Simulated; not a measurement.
CoMo: single point with PBE

The system is CoMo.

```
Mo Co
1.0
     2.69493    0.00000    0.00000
    -1.34746    2.33388    0.00000
     0.00000    0.00000    4.18362
Mo Co
1 1
Cartesian
  0.0000 1.5559 0.0000
  1.3475 0.7780 2.0918
```

The cell comes from a database or a generator and needn't be the stable form of this composition.

```json
{
 "Program": "unnamed code",
 "Task": "single point",
 "Functional": "PBE",
 "Potentials or basis": "built-in PAW",
 "Cutoff": "420 eV (not typed: the program's choice for these potentials)",
 "k mesh": "8 × 8 × 5",
 "Occupations": "fermi-dirac, width 0.05 eV",
 "Spin": "non-collinear spin, random start",
 "Starting moments": "[[-0.144, 0.289, -0.069], [1.256, 0.525, 1.116]] μB"
}
```

```yaml
Pressure: 1.5 GPa
Band_gap_on_the_k_mesh: none (metal or under the smearing width)
Net_moment: 0.37 μB per cell
Absolute_moment: 0.56 μB per cell
```

Stress tensor (GPa, compression positive):
```
0.75 0.00 0.00
0.00 0.75 0.00
0.00 0.00 3.11
```

Levels at points of the mesh, in eV from the Fermi level:
```tsv
k point	band 28	band 29	band 30	band 31	band 32	band 33	band 34	band 35
(0.00, 0.00, 0.00)	-1.11	-0.81	-0.81	-0.51	-0.51	-0.48	-0.48	1.36
(0.00, -0.50, 0.00)	-1.07	-0.88	-0.63	-0.25	0.38	2.62	2.64	2.70
```

Moments on the atoms (μB; x, y, z):
```
Mo  -0.04 -0.01 -0.03
Co   0.31  0.12  0.28
```

It took 14 s on 2 threads of Arm Neoverse V2, with other jobs on the host, peak memory 0.33 GiB.

Caveat: the starting moments weren't kept.
